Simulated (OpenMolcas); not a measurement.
# Cm⁴⁺ among point charges: CASSCF levels and susceptibility

Aim: the splitting of the states of Cm⁴⁺ in the field of 8 point charges, its lowest levels with spin-orbit coupling and its magnetic susceptibility.

The numbers are computed with OpenMolcas 26.06 (state-averaged CASSCF, spin-orbit coupling by RASSI with atomic mean-field integrals), except any that are marked as measured or tabulated.

### 1 The atom as given

- Species: Cm⁴⁺ (curium, Z = 96, 92 electrons)
- Basis: ANO-RCC-VTZP [9s8p6d4f2g1h], 120 functions
- Scalar Hamiltonian: DKH2, point nucleus
- Inactive shells: 1s 2s 2p 3s 3p 3d 4s 4p 4d 4f 5s 5p 5d 6s 6p
- Active space: 6 electrons in 7 orbitals (5f)
- Some configurations of this space: 5f⁶
- Orbitals: optimised for the highest spin of each parity, averaged over all roots

The outer shells:

5f6
```
5f [↑ ][↑ ][↑ ][↑ ][↑ ][↑ ][  ]
```

The ion sits among 8 point charges of -2 e arranged as a cube (Oh), 3.17 Å from the ion.

Each step is its own input file, run in one work folder so that later steps find the files of earlier ones. Labels, J, g values, rates, χT and fits are worked out afterwards by a script from the matrices that RASSI stores. The input lists half of the charges; inversion (Group=XYZ) makes the rest.

### 2 One- and two-electron integrals

a.inp

```
&GATEWAY
Coord
1

Cm 0.0 0.0 0.0
Basis=ANO-RCC-VTZP
Group=XYZ
NoMove
AngMom=0.0 0.0 0.0
AMFI
XField
4 Angstrom 0
1.830200 1.830200 1.830200 -2.000000
1.830200 1.830200 -1.830200 -2.000000
1.830200 -1.830200 1.830200 -2.000000
1.830200 -1.830200 -1.830200 -2.000000
&SEWARD
```

Launch:

```console
$ OMP_NUM_THREADS=1 MOLCAS_MEM=2252 MOLCAS_PROJECT=a pymolcas a.inp > a.log
```

What it wrote:

```text
Basis set label: CM.ANO-RCC...9S8P6D4F2G1H.

      Electronic valence basis set:
      ------------------
      Associated Effective Charge  96.000000 au
      Associated Actual Charge     96.000000 au
      Nuclear Model: Point charge

      Shell  nPrim  nBasis  Cartesian Spherical Contaminant
         s      26       9        X
         p      23       8        X
         d      17       6                 X
         f      13       4                 X
         g       5       2                 X
         h       3       1                 X
                  Relativistic Douglas-Kroll-Hess integrals:
                    - DKH order of Hamiltonian: 2
                    - DKH order of Properties : 0
                  Atomic mean-field integrals
```

### 3 CASSCF: septets of even parity, 7 roots

a.inp

```
&RASSCF
FileOrb=start.orb
Symmetry=1
Spin=7
nActEl=6 0 0
Inactive=21 22
Ras2=0 7
CIRoot=7 7 1
SDav=7
CIMx=300
Iter=120 100
PrWF=0.3
OrbListing=Nothing
MaxOrb=0
>>> COPY $Project.JobIph JOB001
```

start.orb holds the contracted functions of the basis, ordered by shell, or the orbitals of the step before.

What it wrote (excerpt; [...] marks lines left out):

```text
[...]
      Number of active orbitals                  7
[...]
      Spin quantum number                      3.0
[...]
      Active orbitals                            0   7
[...]
      Number of CSFs                             7
      Number of root(s) required                 7
[...]
      Convergence after 10 iterations
[...]
      Natural orbitals and occupation numbers for root  1
      sym 2:   1.000000   0.000000   1.000000   1.000000   1.000000   1.000000   1.000000
      Natural orbitals and occupation numbers for root  2
      sym 2:   1.000000   1.000000   0.000000   1.000000   1.000000   1.000000   1.000000
      Natural orbitals and occupation numbers for root  3
      sym 2:   1.000000   1.000000   1.000000   1.000000   0.000000   1.000000   1.000000
::    RASSCF root number  1 Total energy: -31199.19727983
::    RASSCF root number  2 Total energy: -31199.19623138
::    RASSCF root number  3 Total energy: -31199.19623138
::    RASSCF root number  4 Total energy: -31199.19623138
::    RASSCF root number  5 Total energy: -31199.19571992
::    RASSCF root number  6 Total energy: -31199.19571992
::    RASSCF root number  7 Total energy: -31199.19571992
```

### 4 Reference wave functions, quintets of even parity, 140 roots

a.inp

```
&RASSCF
FileOrb=start.orb
Symmetry=1
Spin=5
nActEl=6 0 0
Inactive=21 22
Ras2=0 7
CIRoot=140 140 1
SDav=140
CIMx=300
Iter=120 100
PrWF=0.3
OrbListing=Nothing
MaxOrb=0
CIOnly
>>> COPY $Project.JobIph JOB002
```

What it wrote (excerpt; [...] marks lines left out):

```text
[...]
      Number of active orbitals                  7
[...]
      Spin quantum number                      2.0
[...]
      Active orbitals                            0   7
[...]
      Number of CSFs                           140
      Number of root(s) required               140
[...]
      Natural orbitals and occupation numbers for root  1
      sym 2:   0.948629   0.796230   0.801751   0.948892   0.806976   0.854474   0.843047
      Natural orbitals and occupation numbers for root  2
      sym 2:   0.932296   0.786241   0.796230   0.788714   0.934308   0.888789   0.873422
      Natural orbitals and occupation numbers for root  3
      sym 2:   0.784200   0.868113   0.815321   0.926437   0.781059   0.920110   0.904759
::    RASSCF root number  1 Total energy: -31199.10433520
::    RASSCF root number  2 Total energy: -31199.10433520
::    RASSCF root number  3 Total energy: -31199.10401566
[...]
::    RASSCF root number 27 Total energy: -31199.08770308
::    RASSCF root number 28 Total energy: -31199.08752014
::    RASSCF root number 29 Total energy: -31199.08752014
::    RASSCF root number 30 Total energy: -31199.08752014
```

CIOnly: the orbitals of an earlier block are kept, and only the CI is solved.

### 5 Reference wave functions, triplets of even parity, 162 roots

a.inp

```
&RASSCF
FileOrb=start.orb
Symmetry=1
Spin=3
nActEl=6 0 0
Inactive=21 22
Ras2=0 7
CIRoot=162 162 1
SDav=588
CIMx=300
Iter=120 100
PrWF=0.3
OrbListing=Nothing
MaxOrb=0
CIOnly
>>> COPY $Project.JobIph JOB003
```

What it wrote (excerpt; [...] marks lines left out):

```text
[...]
      Number of active orbitals                  7
[...]
      Spin quantum number                      1.0
[...]
      Active orbitals                            0   7
[...]
      Number of CSFs                           588
      Number of root(s) required               162
[...]
      Natural orbitals and occupation numbers for root  1
      sym 2:   0.860952   0.823119   0.869503   0.846798   0.855849   0.872420   0.871360
      Natural orbitals and occupation numbers for root  2
      sym 2:   0.860601   0.823110   0.872293   0.847435   0.855512   0.869720   0.871329
      Natural orbitals and occupation numbers for root  3
      sym 2:   0.843425   0.823187   0.872673   0.859583   0.859050   0.872593   0.869488
::    RASSCF root number  1 Total energy: -31199.02722268
::    RASSCF root number  2 Total energy: -31199.02722268
::    RASSCF root number  3 Total energy: -31199.02722268
[...]
::    RASSCF root number 27 Total energy: -31199.02187555
::    RASSCF root number 28 Total energy: -31199.02187555
::    RASSCF root number 29 Total energy: -31199.02187555
::    RASSCF root number 30 Total energy: -31199.02184894
```

CIOnly: the orbitals of an earlier block are kept, and only the CI is solved.

### 6 CASSCF: singlets of even parity, 162 roots

a.inp

```
&RASSCF
FileOrb=start.orb
Symmetry=1
Spin=1
nActEl=6 0 0
Inactive=21 22
Ras2=0 7
CIRoot=162 162 1
SDav=490
CIMx=300
Iter=120 100
PrWF=0.3
OrbListing=Nothing
MaxOrb=0
CIOnly
>>> COPY $Project.JobIph JOB004
```

What it wrote (excerpt; [...] marks lines left out):

```text
[...]
      Number of active orbitals                  7
[...]
      Spin quantum number                      0.0
[...]
      Active orbitals                            0   7
[...]
      Number of CSFs                           490
      Number of root(s) required               162
[...]
      Natural orbitals and occupation numbers for root  1
      sym 2:   0.854134   0.828920   0.869559   0.854134   0.854134   0.869559   0.869559
      Natural orbitals and occupation numbers for root  2
      sym 2:   0.895232   0.437987   0.958772   0.895232   0.895232   0.958772   0.958772
      Natural orbitals and occupation numbers for root  3
      sym 2:   1.067025   0.223035   0.945982   1.006692   0.917883   0.810532   1.028850
::    RASSCF root number  1 Total energy: -31198.99293811
::    RASSCF root number  2 Total energy: -31198.99251870
::    RASSCF root number  3 Total energy: -31198.99250752
[...]
::    RASSCF root number 27 Total energy: -31198.98635536
::    RASSCF root number 28 Total energy: -31198.98635536
::    RASSCF root number 29 Total energy: -31198.98634609
::    RASSCF root number 30 Total energy: -31198.98634609
```

CIOnly: the orbitals of an earlier block are kept, and only the CI is solved.

### 7 State interaction with spin-orbit coupling

a.inp

```
&RASSI
NrOfJobIphs=3 7 91 72
1 2 3 4 5 6 7
1 2 3 4 5 6 7 8 9 10 11 12 13 14 15 16 17 18 19 20 21 22 23 24 25 26 27
28 29 30 31 32 33 34 35 36 37 38 39 40 41 42 43 44 45 46 47 48 49 50 51
52 53 54 55 56 57 58 59 60 61 62 63 64 65 66 67 68 69 70 71 72 73 74 75
76 77 78 79 80 81 82 83 84 85 86 87 88 89 90 91
1 2 3 4 5 6 7 8 9 10 11 12 13 14 15 16 17 18 19 20 21 22 23 24 25 26 27
28 29 30 31 32 33 34 35 36 37 38 39 40 41 42 43 44 45 46 47 48 49 50 51
52 53 54 55 56 57 58 59 60 61 62 63 64 65 66 67 68 69 70 71 72
IphNames
JOB001
JOB002
JOB003
EJob
SpinOrbit
DIPRint=1.0
SOCoupling=1000.0
Subsets=2
Property=9
'ANGMOM' 1 'ANGMOM' 2 'ANGMOM' 3 'MLTPL  1' 1 'MLTPL  1' 2 'MLTPL  1' 3
'AMFI' 1 'AMFI' 2 'AMFI' 3
SOProperty=3
'ANGMOM' 1 'ANGMOM' 2 'ANGMOM' 3
```

What it wrote:

```text
SPIN-FREE ENERGIES:
  (Shifted by EMIN (a.u.) =     -31199.1972798262)

 SF State       Relative EMIN(au)   Rel lowest level(eV)    D:o, cm**(-1)      L_eff

     1             0.0000000000        0.0000000000              0.0000         3.0
     2             0.0010484446        0.0285296301            230.1070         3.0
     3             0.0010484446        0.0285296301            230.1070         3.0
     4             0.0010484446        0.0285296301            230.1070         3.0
     5             0.0015599025        0.0424471100            342.3590         3.0
     6             0.0015599025        0.0424471100            342.3590         3.0
     7             0.0015599025        0.0424471100            342.3590         3.0
     8             0.0929446270        2.5291521453          20398.9878         2.0
     9             0.0929446270        2.5291521453          20398.9878         2.0
    10             0.0932641693        2.5378473337          20469.1192         2.0
    11             0.0932641693        2.5378473337          20469.1192         2.0
    12             0.0932641693        2.5378473337          20469.1192         2.0
    13             0.1034609902        2.8153169663          22707.0627         8.0
    14             0.1034852579        2.8159773234          22712.3888         8.0
    15             0.1034852579        2.8159773234          22712.3888         8.0
    16             0.1034852579        2.8159773234          22712.3888         8.0
    17             0.1034984988        2.8163376259          22715.2949         8.0
    18             0.1034984988        2.8163376259          22715.2949         8.0
    19             0.1043470104        2.8394268040          22901.5216         8.0
    20             0.1043470104        2.8394268040          22901.5216         8.0
    21             0.1043470104        2.8394268040          22901.5216         8.0
    22             0.1045243354        2.8442520617          22940.4400         8.0
    23             0.1045243354        2.8442520617          22940.4400         8.0
    24             0.1045243354        2.8442520617          22940.4400         8.0
    25             0.1047905767        2.8514968574          22998.8732         8.0
    26             0.1047905767        2.8514968574          22998.8732         8.0
    27             0.1048523742        2.8531784521          23012.4362         8.0
    28             0.1048523742        2.8531784521          23012.4362         8.0
    29             0.1048523742        2.8531784521          23012.4362         8.0
    30             0.1092097552        2.9717488296          23968.7708         4.0
    31             0.1092097552        2.9717488296          23968.7708         4.0
    32             0.1092097552        2.9717488296          23968.7708         4.0
    33             0.1095767496        2.9817352580          24049.3167         4.0
    34             0.1095767496        2.9817352580          24049.3167         4.0
    35             0.1097596865        2.9867132232          24089.4667         4.0
    36             0.1097596865        2.9867132232          24089.4667         4.0
    37             0.1097596865        2.9867132232          24089.4667         4.0
    38             0.1100268352        2.9939827106          24148.0991         4.0
    39             0.1240741525        3.3762296862          27231.1289         5.0
    40             0.1240741525        3.3762296862          27231.1289         5.0
Eigenvalues of complex Hamiltonian:
   -----------------------------------
  (Shifted by EMIN (a.u.) =     -31199.1972798262)

 SO State       Relative EMIN(au)   Rel lowest level(eV)    D:o, cm**(-1)     J-value

     1            -0.0726309687        0.0000000000              0.0000         0.0
     2            -0.0605399167        0.3290142883           2653.6792         1.0
     3            -0.0605399166        0.3290142887           2653.6792         0.6
     4            -0.0605399167        0.3290142883           2653.6792         0.7
     5            -0.0451289837        0.7483671372           6035.9880         1.8
     6            -0.0451289837        0.7483671373           6035.9880         1.1
     7            -0.0451289837        0.7483671370           6035.9880         1.8
     8            -0.0446751930        0.7607154117           6135.5836         1.6
     9            -0.0446751930        0.7607154120           6135.5836         1.5
    10            -0.0312565490        1.1258553168           9080.6355         2.4
    11            -0.0312565490        1.1258553172           9080.6355         2.4
    12            -0.0312565490        1.1258553170           9080.6355         2.4
    13            -0.0311544108        1.1286346383           9103.0523         2.9
    14            -0.0311544108        1.1286346384           9103.0523         2.0
    15            -0.0311544108        1.1286346383           9103.0523         2.1
    16            -0.0309224426        1.1349468133           9153.9634         2.4
    17            -0.0200678974        1.4303140370          11536.2607         3.2
    18            -0.0197913990        1.4378379407          11596.9451         2.9
    19            -0.0197913990        1.4378379409          11596.9451         2.9
    20            -0.0197913990        1.4378379408          11596.9451         3.8
    21            -0.0195988503        1.4430774573          11639.2046         3.4
    22            -0.0195988503        1.4430774572          11639.2046         3.0
    23            -0.0195831941        1.4435034864          11642.6408         3.0
    24            -0.0195831940        1.4435034867          11642.6408         3.2
    25            -0.0195831941        1.4435034865          11642.6408         3.4
    26            -0.0100620976        1.7025857201          13732.2799         4.4
    27            -0.0100620976        1.7025857199          13732.2799         3.5
    28            -0.0100620976        1.7025857202          13732.2799         4.0
    29            -0.0100442715        1.7030707937          13736.1923         3.7
    30            -0.0100442715        1.7030707937          13736.1923         4.6
    31            -0.0100442715        1.7030707937          13736.1923         3.7
    32            -0.0096462985        1.7139001889          13823.5373         3.3
    33            -0.0096462985        1.7139001890          13823.5373         4.6
    34            -0.0096059848        1.7149971802          13832.3851         4.2
    35            -0.0096059848        1.7149971803          13832.3851         3.7
    36            -0.0096059848        1.7149971803          13832.3851         4.0
    37            -0.0027945177        1.9003466435          15327.3293         5.6
    38            -0.0027945177        1.9003466436          15327.3294         4.3
    39            -0.0027945177        1.9003466433          15327.3293         4.3
    40            -0.0027779457        1.9007975902          15330.9665         4.9
    41            -0.0027779457        1.9007975903          15330.9665         4.6
Weights of the five most important spin-orbit-free states for each spin-orbit state.

 SO State  Total energy (au)           Spin-free states, spin, and weights
 -------------------------------------------------------------------------------------------------------
    1        -0.072631       1 3.0  0.0859    2 3.0  0.0821    3 3.0  0.0821    4 3.0  0.0821    5 3.0  0.0803
    2        -0.060540       5 3.0  0.1451    6 3.0  0.1291    4 3.0  0.1281    3 3.0  0.1108    1 3.0  0.1056
    3        -0.060540       7 3.0  0.1452    6 3.0  0.1448    1 3.0  0.1056    4 3.0  0.1019   12 2.0  0.1010
    4        -0.060540       5 3.0  0.1449    2 3.0  0.1395    7 3.0  0.1290    1 3.0  0.1056    3 3.0  0.0905
    5        -0.045129       1 3.0  0.2132    6 3.0  0.1746    3 3.0  0.1720    2 3.0  0.1668    4 3.0  0.0558
    6        -0.045129       1 3.0  0.2132    4 3.0  0.1899    7 3.0  0.1788    3 3.0  0.1702   10 2.0  0.0405
    7        -0.045129       1 3.0  0.2132    2 3.0  0.1933    5 3.0  0.1801    4 3.0  0.1489    3 3.0  0.0524
    8        -0.044675       5 3.0  0.1940    7 3.0  0.1734    3 3.0  0.1663    6 3.0  0.1609    2 3.0  0.0926
    9        -0.044675       6 3.0  0.1913    7 3.0  0.1788    5 3.0  0.1582    4 3.0  0.1578    2 3.0  0.1095
   10        -0.031257       1 3.0  0.1524    6 3.0  0.1515    5 3.0  0.1511    7 3.0  0.1470    2 3.0  0.1451
   11        -0.031257       1 3.0  0.1524    5 3.0  0.1514    6 3.0  0.1502    7 3.0  0.1480    4 3.0  0.1368
   12        -0.031257       7 3.0  0.1545    1 3.0  0.1524    6 3.0  0.1479    5 3.0  0.1471    4 3.0  0.1063
```

Time for these steps: 1.9 min (1 thread, shared host).

States without spin-orbit coupling:

```
state  degeneracy  E (cm-1)  free-ion L (%)
  7A2           1         0         F (100)
  7T2           3       230         F (100)
  7T1           3       342         F (100)
   5E           2     20399         D (100)
  5T2           3     20469         D (100)
  5A1           1     22707         L (100)
  5T1           3     22712         L (100)
   5E           2     22715         L (100)
  5T2           3     22902         L (100)
  5T1           3     22940         L (100)
   5E           2     22999         L (100)
  5T2           3     23012         L (100)
  5T2           3     23969         G (100)
   5E           2     24049         G (100)
  5T1           3     24089         G (100)
  5A1           1     24148         G (100)
  5T1           3     27231         H (100)
   5E           2     27253         H (100)
  5T2           3     27413         H (100)
  5T1           3     27448         H (100)
  5A1           1     30960         I (100)
  5T1           3     30968         I (100)
  5T2           3     30975          I (99)
  5A2           1     30979          I (98)
```

With spin-orbit coupling:

```tsv
E (cm-1)	Degeneracy	Label	2S+1	J	abs mJ (%)
0.0	1	A1	7	0.00	0 (100)
2654	3	T1	7	1.00	1 (67)
6036	3	T2	7	2.00	1 (67)
6136	2	E	7	2.00	2 (50)
9081	3	T2	7	3.00	1 (42)
9103	3	T1	7	3.00	3 (42)
9154	1	A2	7	3.00	2 (100)
11536	1	A1	7	4.01	0 (58)
11597	3	T1	7	4.00	1 (58)
11639	2	E	7	4.00	2 (50)
11643	3	T2	7	4.00	3 (58)
13732	3	T1	7	5.00	5 (35)
13736	3	T2	7	5.00	2 (33)
13824	2	E	7	5.00	2 (50)
13832	3	T1	7	5.00	3 (56)
15327	3	T2	7	5.99	5 (42)
15331	3	T1	7	5.99	4 (33)
15331	1	A1	7	5.99	4 (87)
15376	1	A2	7	6.00	2 (69)
15382	3	T2	7	6.00	1 (53)
15391	2	E	7	6.00	0 (44)
18598	1	A1	7	0.01	0 (100)
22485	3	T1	5	1.00	1 (67)
28578	2	E	5	2.02	0 (50)
```

The table of states holds 24 of 70 computed; the rest, higher up, is left out.

Powder χT (cm³ K/mol): 0.00 at 2 K, 0.00 at 5 K, 0.01 at 10 K, 0.01 at 20 K, 0.03 at 50 K, 0.06 at 100 K, 0.09 at 150 K, 0.12 at 200 K, 0.15 at 250 K, 0.18 at 300 K.

Orbitals of the lowest block (energies include the constant potential of the surroundings):

```
shell     space  energy (hartree)  mean occupation  ⟨r²⟩ (bohr²)
   1s  inactive        -4724.7862            2.000      0.000203
   2s  inactive         -905.4688            2.000       0.00336
   2p  inactive         -748.8953            6.000       0.00305
   3s  inactive         -234.3822            2.000        0.0219
   3p  inactive         -190.5953            6.000        0.0237
   3d  inactive         -151.5567           10.000        0.0201
   4s  inactive          -62.2139            2.000         0.101
   4p  inactive          -47.6384            6.000         0.117
   4d  inactive          -32.6705           10.000         0.128
   4f  inactive          -17.5224           14.000         0.125
   5s  inactive          -13.8480            2.000         0.427
   5p  inactive           -9.1200            6.000         0.536
   5d  inactive           -3.8980           10.000         0.737
   5f      RAS2                              6.000          1.49
   6s  inactive           -1.2037            2.000          2.03
   6p  inactive            0.1066            6.000          2.88
```

### 8 Outcome

```
                                            quantity                            value
                                              method                           CASSCF
                              spin-free ground state  7A2, 1-fold in its orbital part
first state of the same spin within the active space                  7T2 at 230 cm⁻¹
                                        lowest level                        1-fold A1
                                          next level                      2653.7 cm⁻¹
                                         χT at 300 K                   0.18 cm³ K/mol
                           effective moment at 300 K                          1.20 μB
```

The spin-free ground state (7A2) comes to 100 % from free-ion F terms and keeps the highest spin of the shell. The quintets, triplets, singlets rest on orbitals optimised for another spin in at least one step, which raises them against the optimised states. Not all states of the active space went into the spin-orbit step. High states of lower spin are left out of the spin-orbit mixing, so the order of close 5f levels may be wrong. Point charges carry no covalency, so the field is a model and not that of real ligands.

Time and hardware: the OpenMolcas run behind this took 1.9 min of wall time on one thread (processor not recorded).
